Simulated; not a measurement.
**B2Ge (quintet): correlated methods under varied settings**

Aim: run B2Ge (quintet) at one geometry under a spread of methods and options, and see what each costs and gives.

The runs use an electronic-structure code, Gaussian basis; the settings change from run to run.

23 further runs of the same task are left out: 6 that didn't finish, 17 set aside as unsound or not needed. Runs told in other sessions of the task aren't counted.

### 1 The system

The geometry is a PBE0/def2-TZVP stationary point (not a proven minimum) of the parent state, kept for this charge and spin. No spin-orbit coupling is included. The filled d shell of Ge may be among the frozen orbitals whatever the setting's name suggests.

3 atoms, charge 0, spin multiplicity 5.

Atoms are counted from 1 here; the program's logs count them from 0.

Bond lengths: B1–B2 1.542 Å, B2–Ge3 1.941 Å. Angles: B1–B2–Ge3 180.0°.

### 2 BCCD on ROHF/cc-pVDZ

Contents of in.yaml:

```yaml
crystal:
  periodic: [false, false, false]
  atoms:
    - {symbol: B, position_ang: [0.000000, 0.000000, -1.674700]}
    - {symbol: B, position_ang: [0.000000, 0.000000, -0.133200]}
    - {symbol: Ge, position_ang: [0.000000, 0.000000, 1.807900]}
basis:
  gaussian: {orbitals: cc-pVDZ}
magnetization: {spin_polarized: false, initial_magnetization: 4}
correlation: {method: bccd, electrons: outside_noble_gas}
```

The run is started by

```bash
dft run in.yaml --threads 1 --pin off --events-out ev --progress --plain --max-ram 2393MiB
```

Output, shortened:

```text
Functional definition: HF
  name "HF"
  cite "Fock, Z. Phys. 61, 126 (1930) doi:10.1007/BF01340294"
  parent pbe
[...]
595 factors; integrals over basis functions are off by at most 1.3e-3 eV
[...]
mean field -57810.87785614 eV, -2124.5105755926 hartree, gradient 2.6e-6 eV, S^2 6.000000; 14 other end points of the search recorded, 0 dependent functions left out
[...]
determinant -57810.87785614 eV, -2124.5105755926 hartree, with singles and doubles -57815.93861600 eV, -2124.6965550872 hartree
determinant -57809.18402064 eV, -2124.4483282862 hartree, with singles and doubles -57814.72373940 eV, -2124.6519091957 hartree
determinant -57808.66847145 eV, -2124.4293822031 hartree, with singles and doubles -57814.28611470 eV, -2124.6358267846 hartree
determinant -57808.64298769 eV, -2124.4284456921 hartree, with singles and doubles -57814.27167555 eV, -2124.6352961556 hartree
determinant -57808.52915973 eV, -2124.4242625915 hartree, with singles and doubles -57814.30734434 eV, -2124.6366069597 hartree
determinant -57807.59422229 eV, -2124.3899042745 hartree, with singles and doubles -57812.91522216 eV, -2124.5854474131 hartree
16 core orbitals not correlated: weight in the atoms' cores, before any rotation towards them, 0.999 or more for the frozen orbitals, at most 0.000 for the correlated occupied ones
reference -57810.87785614 eV, -2124.5105755926 hartree; 7, 3 occupied and 32, 36 virtual orbitals, 595 factors
second order -3.98334766 eV of doubles, -0.06653354 eV of singles
cycle   1  -5.05844864 eV  change    2.3e-3 eV  update   7.9e-3
[...]
cycle  10  -5.05505596 eV  change    4.6e-6 eV  update   5.5e-6
Total energy: -57815.93291210 eV, -2124.6963454726 hartree
```

Run time: 11 s. Hardware: 1 thread of Arm Neoverse V2, shared host.

From the report: correlation -5.0551 eV; largest double amplitude 0.08.

### 3 BCCD(T) on UHF/6-31G*

Contents of in.yaml:

```yaml
crystal:
  periodic: [false, false, false]
  atoms:
    - {symbol: B, position_ang: [0.000000, 0.000000, -1.674700]}
    - {symbol: B, position_ang: [0.000000, 0.000000, -0.133200]}
    - {symbol: Ge, position_ang: [0.000000, 0.000000, 1.807900]}
basis:
  gaussian: {orbitals: "6-31G*"}
magnetization: {spin_polarized: true, initial_magnetization: 4}
correlation: {method: bccd_t, electrons: outside_noble_gas}
scf: {lower_state_search: light}
```

Same command.

Output, shortened:

```text
Functional definition: HF
  name "HF"
  cite "Fock, Z. Phys. 61, 126 (1930) doi:10.1007/BF01340294"
  parent pbe
[...]
590 factors; integrals over basis functions are off by at most 1.2e-3 eV
[...]
mean field -57803.91523994 eV, -2124.2547041667 hartree, gradient 2.6e-6 eV, S^2 6.016026; 7 other end points of the search recorded, 0 dependent functions left out
determinant -57803.91523994 eV, -2124.2547041667 hartree, with singles and doubles -57808.83189678 eV, -2124.4353879732 hartree
determinant -57802.49389126 eV, -2124.2024705664 hartree, with singles and doubles -57807.54710494 eV, -2124.3881727440 hartree
16 core orbitals not correlated: weight in the atoms' cores, before any rotation towards them, 1.000 or more for the frozen orbitals, at most 0.000 for the correlated occupied ones
reference -57803.91523994 eV, -2124.2547041667 hartree; 7, 3 occupied and 42, 46 virtual orbitals, 590 factors
second order -3.95253649 eV of doubles, -0.00000000 eV of singles
cycle   1  -4.91511212 eV  change   -1.5e-1 eV  update   2.4e-2
[...]
cycle  11  -4.93011960 eV  change   -2.7e-6 eV  update   9.1e-6
perturbative correction -0.22144953 eV, -0.0081381199 hartree
Total energy: -57809.06680906 eV, -2124.4440208401 hartree
```

Run time: 9 s. Hardware: 1 thread of Arm Neoverse V2, shared host.

From the report: ⟨S²⟩ of the determinant 6.016 (pure quintet: 6.00); correlation -5.1516 eV; largest double amplitude 0.08.

### 4 CCSDT(Q) on UHF/STO-3G

in.yaml, as its differences from that of step 3:

```diff
@@ -7,5 +7,6 @@
 basis:
-  gaussian: {orbitals: "6-31G*"}
+  gaussian: {orbitals: STO-3G}
 magnetization: {spin_polarized: true, initial_magnetization: 4}
-correlation: {method: bccd_t, electrons: outside_noble_gas}
-scf: {lower_state_search: light}
+hamiltonian: {pseudopotentials: {relativity: scalar}}
+correlation: {method: ccsdt_q, electrons: outside_noble_gas}
+accuracy: high
```

Launched as before.

Output, shortened:

```text
Functional definition: HF
  name "HF"
  cite "Fock, Z. Phys. 61, 126 (1930) doi:10.1007/BF01340294"
  parent pbe
[...]
400 factors; integrals over basis functions are off by at most 1.1e-8 eV
[...]
mean field -57607.46353508 eV, -2117.0352371729 hartree, gradient 3.9e-8 eV, S^2 6.005560; 8 other end points of the search recorded, 0 dependent functions left out
determinant -57607.46353508 eV, -2117.0352371729 hartree, with singles and doubles -57609.96248364 eV, -2117.1270718388 hartree
determinant -57606.11743613 eV, -2116.9857689490 hartree, with singles and doubles -57608.84561520 eV, -2117.0860276805 hartree
determinant -57605.71899772 eV, -2116.9711266073 hartree, with singles and doubles -57608.93239215 eV, -2117.0892166746 hartree
determinant -57604.99706336 eV, -2116.9445960093 hartree, with singles and doubles -57607.91788202 eV, -2117.0519341151 hartree
16 core orbitals not correlated, not the lowest: weight in the atoms' cores, before any rotation towards them, 0.810 or more for the frozen orbitals, at most 0.340 for the correlated occupied ones
reference -57607.46353508 eV, -2117.0352371729 hartree; 7, 3 occupied and 5, 9 virtual orbitals, 400 factors
second order -1.69098752 eV of doubles, -0.00000000 eV of singles
cycle   1  -2.12327020 eV  change   -4.3e-1 eV  update   7.8e-2
[...]
cycle  36  -2.57187755 eV  change  -3.5e-10 eV  update  3.8e-10
perturbative correction -0.00793892 eV, -0.0002917501 hartree
Total energy: -57610.04335155 eV, -2117.1300436796 hartree
Relativity: scalar
```

Run time: 3.9 s. Hardware: 1 thread of Arm Neoverse V2, shared host.

From the report: ⟨S²⟩ of the determinant 6.006 (pure quintet: 6.00); correlation -2.5798 eV; T1 0.032; largest double amplitude 0.12.

### 5 HF (ROHF)/cc-pVDZ

Contents of in.yaml:

```yaml
crystal:
  periodic: [false, false, false]
  atoms:
    - {symbol: B, position_ang: [0.000000, 0.000000, -1.674700]}
    - {symbol: B, position_ang: [0.000000, 0.000000, -0.133200]}
    - {symbol: Ge, position_ang: [0.000000, 0.000000, 1.807900]}
basis:
  gaussian: {orbitals: cc-pVDZ}
magnetization: {spin_polarized: false, initial_magnetization: 4}
hamiltonian: {xc: hf}
output: {orbitals: {seedname: orbitals}}
```

The command is unchanged.

Output:

```text
Functional definition: HF
  name "HF"
  cite "Fock, Z. Phys. 61, 126 (1930) doi:10.1007/BF01340294"
  parent pbe
  exchange = exact_x
  correlation = 0
595 factors; integrals over basis functions are off by at most 1.3e-3 eV
mean field evaluation 1: about -57808.5646 eV, gradient 9.6e0 eV
mean field evaluation 2: about -57808.6703 eV, gradient 9.7e0 eV
mean field evaluation 4: about -57810.5573 eV, gradient 3.3e0 eV
mean field evaluation 8: about -57810.8530 eV, gradient 1.0e0 eV
mean field evaluation 16: about -57733.4761 eV, gradient 1.8e2 eV
mean field evaluation 32: about -57807.1447 eV, gradient 4.4e0 eV
mean field evaluation 64: about -57809.1379 eV, gradient 9.1e-1 eV
mean field evaluation 96: about -57800.3341 eV, gradient 7.4e0 eV
mean field -57810.87785614 eV, -2124.5105755926 hartree, gradient 6.8e-5 eV, S^2 6.000000; 0 other end points of the search recorded, 0 dependent functions left out
reference -57810.87785614 eV, -2124.5105755926 hartree; 23, 19 occupied and 32, 36 virtual orbitals, 595 factors
Total energy: -57810.87785614 eV, -2124.5105755926 hartree
```

It took 1.3 s on 1 thread of Arm Neoverse V2, shared host.

### 6 HF (UHF)/cc-pVDZ

Contents of in.yaml:

```yaml
crystal:
  periodic: [false, false, false]
  atoms:
    - {symbol: B, position_ang: [0.000000, 0.000000, -1.674700]}
    - {symbol: B, position_ang: [0.000000, 0.000000, -0.133200]}
    - {symbol: Ge, position_ang: [0.000000, 0.000000, 1.807900]}
basis:
  gaussian: {orbitals: cc-pVDZ, point_charges: [{charge: 1.00, position_ang: [4.946, -0.141, -0.693]}]}
magnetization: {spin_polarized: true, initial_magnetization: 4}
hamiltonian: {xc: hf}
scf: {lower_state_search: light}
output: {forces: true, orbitals: {seedname: orbitals}}
```

The command is unchanged.

Output, shortened:

```text
Functional definition: HF
  name "HF"
  cite "Fock, Z. Phys. 61, 126 (1930) doi:10.1007/BF01340294"
  parent pbe
[...]
595 factors; integrals over basis functions are off by at most 1.3e-3 eV
[...]
mean field -57811.06250807 eV, -2124.5173614261 hartree, gradient 4.8e-6 eV, S^2 6.016866; 6 other end points of the search recorded, 0 dependent functions left out
[...]
reference -57811.06250807 eV, -2124.5173614261 hartree; 23, 19 occupied and 32, 36 virtual orbitals, 595 factors
Total energy: -57811.06250807 eV, -2124.5173614261 hartree
Atom 0 at     0.000000     0.000000    -1.674700 Å, force     0.052849    -0.001507    -1.035023 eV/Å
Atom 1 at     0.000000     0.000000    -0.133200 Å, force    -0.031987     0.000912    -1.192467 eV/Å
Atom 2 at     0.000000     0.000000     1.807900 Å, force     0.025961    -0.000740     2.228474 eV/Å
Dipole moment:    -0.177465     0.005059     0.008121 e Å
```

Run time: 4 s. Hardware: 1 thread of Arm Neoverse V2, shared host.

From the report: ⟨S²⟩ of the determinant 6.017 (pure quintet: 6.00).

### 7 MP2 on ROHF/cc-pVDZ

Contents of in.yaml:

```yaml
crystal:
  periodic: [false, false, false]
  atoms:
    - {symbol: B, position_ang: [0.000000, 0.000000, -1.674700]}
    - {symbol: B, position_ang: [0.000000, 0.000000, -0.133200]}
    - {symbol: Ge, position_ang: [0.000000, 0.000000, 1.807900]}
basis:
  gaussian: {orbitals: cc-pVDZ}
magnetization: {spin_polarized: false, initial_magnetization: 4}
correlation: {method: mp2, electrons: outside_noble_gas}
output: {forces: true}
```

Same command.

Output, shortened:

```text
Functional definition: HF
  name "HF"
  cite "Fock, Z. Phys. 61, 126 (1930) doi:10.1007/BF01340294"
  parent pbe
[...]
595 factors; integrals over basis functions are off by at most 1.3e-3 eV
[...]
mean field -57810.87785614 eV, -2124.5105755926 hartree, gradient 2.6e-6 eV, S^2 6.000000; 11 other end points of the search recorded, 0 dependent functions left out
[...]
16 core orbitals not correlated: weight in the atoms' cores, before any rotation towards them, 0.999 or more for the frozen orbitals, at most 0.000 for the correlated occupied ones
reference -57810.87785614 eV, -2124.5105755926 hartree; 7, 3 occupied and 32, 36 virtual orbitals, 595 factors
second order -3.98334766 eV of doubles, -0.06653354 eV of singles
[...]
Total energy: -57814.92773733 eV, -2124.6594059815 hartree
Atom 0 at     0.000000     0.000000    -1.674700 Å, force    -0.000000     0.000000    -1.477538 eV/Å
Atom 1 at     0.000000     0.000000    -0.133200 Å, force     0.000000    -0.000000    -0.875041 eV/Å
Atom 2 at     0.000000     0.000000     1.807900 Å, force    -0.000000     0.000000     2.352579 eV/Å
Dipole moment:    -0.000000     0.000000    -0.023615 e Å
```

Run time: 4.5 s. Hardware: 1 thread of Arm Neoverse V2, shared host.

### 8 MRCISD+Q(6,6)/STO-3G

in.yaml, as its differences from that of step 7:

```diff
@@ -7,5 +7,4 @@
 basis:
-  gaussian: {orbitals: cc-pVDZ}
+  gaussian: {orbitals: STO-3G, fitting: {mean_field: def2-universal-jkfit}}
 magnetization: {spin_polarized: false, initial_magnetization: 4}
-correlation: {method: mp2, electrons: outside_noble_gas}
-output: {forces: true}
+correlation: {method: fic_mrcisd_q, electrons: all, active_space: {window: {electrons: 6, orbitals: 6}}}
```

Same command.

Output, shortened:

```text
Functional definition: HF
  name "HF"
  cite "Fock, Z. Phys. 61, 126 (1930) doi:10.1007/BF01340294"
  parent pbe
[...]
416 factors; integrals over basis functions are off by at most 1.6e-2 eV
[...]
mean field -57149.77839073 eV, -2100.2156183482 hartree, gradient 1.9e-6 eV, S^2 6.000000; 7 other end points of the search recorded, 0 dependent functions left out
reference -57149.77839073 eV, -2100.2156183482 hartree; 23, 19 occupied and 5, 9 virtual orbitals, 416 factors
state -57150.09824798 eV, -2100.2273728854 hartree
contracted CI cycle   1: correlation 0.00000000 eV, 0.0000000000 hartree, residual 9.37e0 eV
contracted CI cycle   2: correlation -1.99943316 eV, -0.0734778132 hartree, residual 2.34e0 eV
contracted CI cycle   3: correlation -2.16430379 eV, -0.0795366971 hartree, residual 1.33e0 eV
[...]
contracted CI cycle   5: correlation -2.22692076 eV, -0.0818378285 hartree, residual 3.73e-1 eV
contracted CI cycle   6: correlation -2.22977444 eV, -0.0819426992 hartree, residual 1.91e-1 eV
contracted CI cycle   7: correlation -2.23039326 eV, -0.0819654404 hartree, residual 8.39e-2 eV
contracted CI cycle   8: correlation -2.23052222 eV, -0.0819701796 hartree, residual 4.02e-2 eV
contracted CI cycle   9: correlation -2.23055236 eV, -0.0819712872 hartree, residual 1.82e-2 eV
contracted CI cycle  10: correlation -2.23055803 eV, -0.0819714956 hartree, residual 8.74e-3 eV
contracted CI cycle  11: correlation -2.23055928 eV, -0.0819715416 hartree, residual 4.38e-3 eV
contracted CI cycle  12: correlation -2.23055965 eV, -0.0819715553 hartree, residual 2.26e-3 eV
state -57150.05946254 eV, -2100.2259475467 hartree; corrected -57152.51420690 eV, -2100.3161577379 hartree
state -57150.09824798 eV, -2100.2273728854 hartree; corrected -57152.52064141 eV, -2100.3163942019 hartree
[...]
Total energy: -57152.52064141 eV, -2100.3163942019 hartree
```

Wall time 3.7 s (1 thread of Arm Neoverse V2, shared host).

From the report: 8 determinants; active occupations 1.96, 1.00, 1.00, 1.00, 1.00, 0.04.

### 9 BCCD on UHF/6-31G*

Contents of in.yaml:

```yaml
crystal:
  periodic: [false, false, false]
  atoms:
    - {symbol: B, position_ang: [0.000000, 0.000000, -1.674700]}
    - {symbol: B, position_ang: [0.000000, 0.000000, -0.133200]}
    - {symbol: Ge, position_ang: [0.000000, 0.000000, 1.807900]}
basis:
  gaussian: {orbitals: "6-31G*"}
magnetization: {spin_polarized: true, initial_magnetization: 4}
correlation: {method: bccd, electrons: outside_noble_gas}
accuracy: high
```

Launched as before.

Output, shortened:

```text
Functional definition: HF
  name "HF"
  cite "Fock, Z. Phys. 61, 126 (1930) doi:10.1007/BF01340294"
  parent pbe
[...]
1116 factors; integrals over basis functions are off by at most 4.4e-9 eV
[...]
mean field -57803.91529720 eV, -2124.2547062711 hartree, gradient 2.8e-8 eV, S^2 6.016026; 7 other end points of the search recorded, 0 dependent functions left out
determinant -57803.91529720 eV, -2124.2547062711 hartree, with singles and doubles -57808.85429694 eV, -2124.4362111639 hartree
determinant -57802.49395143 eV, -2124.2024727776 hartree, with singles and doubles -57807.56937426 eV, -2124.3889911262 hartree
determinant -57802.01905245 eV, -2124.1850205617 hartree, with singles and doubles -57807.17033183 eV, -2124.3743265874 hartree
16 core orbitals not correlated: weight in the atoms' cores, before any rotation towards them, 1.000 or more for the frozen orbitals, at most 0.000 for the correlated occupied ones
reference -57803.91529720 eV, -2124.2547062711 hartree; 7, 3 occupied and 42, 46 virtual orbitals, 1116 factors
second order -3.95254680 eV of doubles, -0.00000000 eV of singles
cycle   1  -4.93311354 eV  change    5.9e-3 eV  update   7.8e-3
[...]
cycle  24  -4.93011298 eV  change  -2.9e-10 eV  update  5.1e-10
Total energy: -57808.84541018 eV, -2124.4358845815 hartree
```

It took 20 s on 1 thread of Arm Neoverse V2, shared host; peak memory 0.3 GiB.

From the report: ⟨S²⟩ of the determinant 6.016 (pure quintet: 6.00); correlation -4.9301 eV; largest double amplitude 0.08.

### 10 MRCISD+Q(relaxed)(4,6)/STO-3G

Contents of in.yaml:

```yaml
crystal:
  periodic: [false, false, false]
  atoms:
    - {symbol: B, position_ang: [0.000000, 0.000000, -1.674700]}
    - {symbol: B, position_ang: [0.000000, 0.000000, -0.133200]}
    - {symbol: Ge, position_ang: [0.000000, 0.000000, 1.807900]}
basis:
  gaussian: {orbitals: STO-3G}
magnetization: {spin_polarized: false, initial_magnetization: 4}
correlation: {method: fic_mrcisd_q_relaxed, electrons: all, active_space: {window: {electrons: 4, orbitals: 6}, states: [{multiplicity: 5, weights: [0.5, 1, 1, 1]}], root: 2}}
accuracy: high
```

Launched as before.

Output, shortened:

```text
Functional definition: HF
  name "HF"
  cite "Fock, Z. Phys. 61, 126 (1930) doi:10.1007/BF01340294"
  parent pbe
[...]
400 factors; integrals over basis functions are off by at most 1.5e-8 eV
[...]
mean field -57149.75835909 eV, -2100.2148821990 hartree, gradient 2.4e-8 eV, S^2 6.000000; 7 other end points of the search recorded, 0 dependent functions left out
reference -57149.75835909 eV, -2100.2148821990 hartree; 23, 19 occupied and 5, 9 virtual orbitals, 400 factors
state -57149.61928903 eV, -2100.2097714686 hartree
state -57149.58268701 eV, -2100.2084263692 hartree
state -57146.65622555 eV, -2100.1008808941 hartree
state -57145.30768419 eV, -2100.0513229132 hartree
contracted CI cycle   1: correlation 0.00000000 eV, 0.0000000000 hartree, residual 9.86e0 eV
contracted CI cycle   2: correlation -2.37875839 eV, -0.0874177585 hartree, residual 2.49e0 eV
[...]
contracted CI cycle 138: correlation -3.25692134 eV, -0.1196896517 hartree, residual 8.63e-7 eV
contracted CI cycle 139: correlation -3.25692134 eV, -0.1196896517 hartree, residual 1.21e-6 eV
contracted CI cycle 140: correlation -3.25692134 eV, -0.1196896517 hartree, residual 3.26e-6 eV
contracted CI cycle 141: correlation -3.25692134 eV, -0.1196896517 hartree, residual 1.19e-5 eV
contracted CI cycle 142: correlation -3.25692134 eV, -0.1196896517 hartree, residual 7.52e-7 eV
contracted CI cycle 143: correlation -3.25692134 eV, -0.1196896517 hartree, residual 4.76e-7 eV
contracted CI cycle 144: correlation -3.25692134 eV, -0.1196896517 hartree, residual 1.12e-6 eV
contracted CI cycle 145: correlation -3.25692134 eV, -0.1196896517 hartree, residual 1.32e-6 eV
contracted CI cycle 146: correlation -3.25692134 eV, -0.1196896517 hartree, residual 5.59e-7 eV
state -57145.30768419 eV, -2100.0513229132 hartree; corrected -57149.39839071 eV, -2100.2016536050 hartree
Total energy: -57149.18795942 eV, -2100.1939203979 hartree
```

Run time: 9 s. Hardware: 1 thread of Arm Neoverse V2, shared host.

From the report: 6 determinants; active occupations (of the averaged states) 1.00, 0.81, 0.76, 0.71, 0.63, 0.09.

### 11 The runs in one table

Where basis and cores are those of an earlier UCCSDT(Q)/cc-pVDZ run (-57816.2218 eV), and the records show the same count of frozen orbitals and kind of state, the miss against it is given; a blank cell means that this couldn't be shown.

```tsv
level	correlated	functions	energy (eV)	from UCCSDT(Q) (meV)	time
BCCD on ROHF/cc-pVDZ	outside noble gas	55	-57815.9329	288.9	11 s
BCCD(T) on UHF/6-31G*	outside noble gas	65	-57809.0668		9 s
CCSDT(Q) on UHF/STO-3G (relativity set)	outside noble gas	28	-57610.0434		3.9 s
HF (ROHF)/cc-pVDZ		55	-57810.8779	5344.0	1.3 s
HF (UHF)/cc-pVDZ (beside a point charge)		55	-57811.0625		4 s
MP2 on ROHF/cc-pVDZ	outside noble gas	55	-57814.9277	1294.1	4.5 s
MRCISD+Q(6,6)/STO-3G	all	28	-57152.5206		3.7 s
BCCD on UHF/6-31G*	outside noble gas	65	-57808.8454		20 s
MRCISD+Q(relaxed)(4,6)/STO-3G (excited root 2 of an average)	all	28	-57149.1880		9 s
```

### 12 Outcome

| quantity | value |
| --- | --- |
| runs | 9 |
| quickest | HF (ROHF)/cc-pVDZ, 1.3 s |
| slowest | BCCD on UHF/6-31G*, 20 s |

Total energies in different bases, with other cores or another treatment of relativity can't be set against each other. «valence» and «outside noble gas» are the program's key words; the logs give how many orbitals each freezes, and for Ga to Kr the 3d shell needn't follow the word's plain sense. BCCD on UHF/6-31G* took 15 times as long as HF (ROHF)/cc-pVDZ; the jobs differ in more than the method. Among the correlated runs with a miss given, it spans +289 to +1294 meV. Hartree-Fock, CASSCF and CASCI lack dynamic correlation by design.
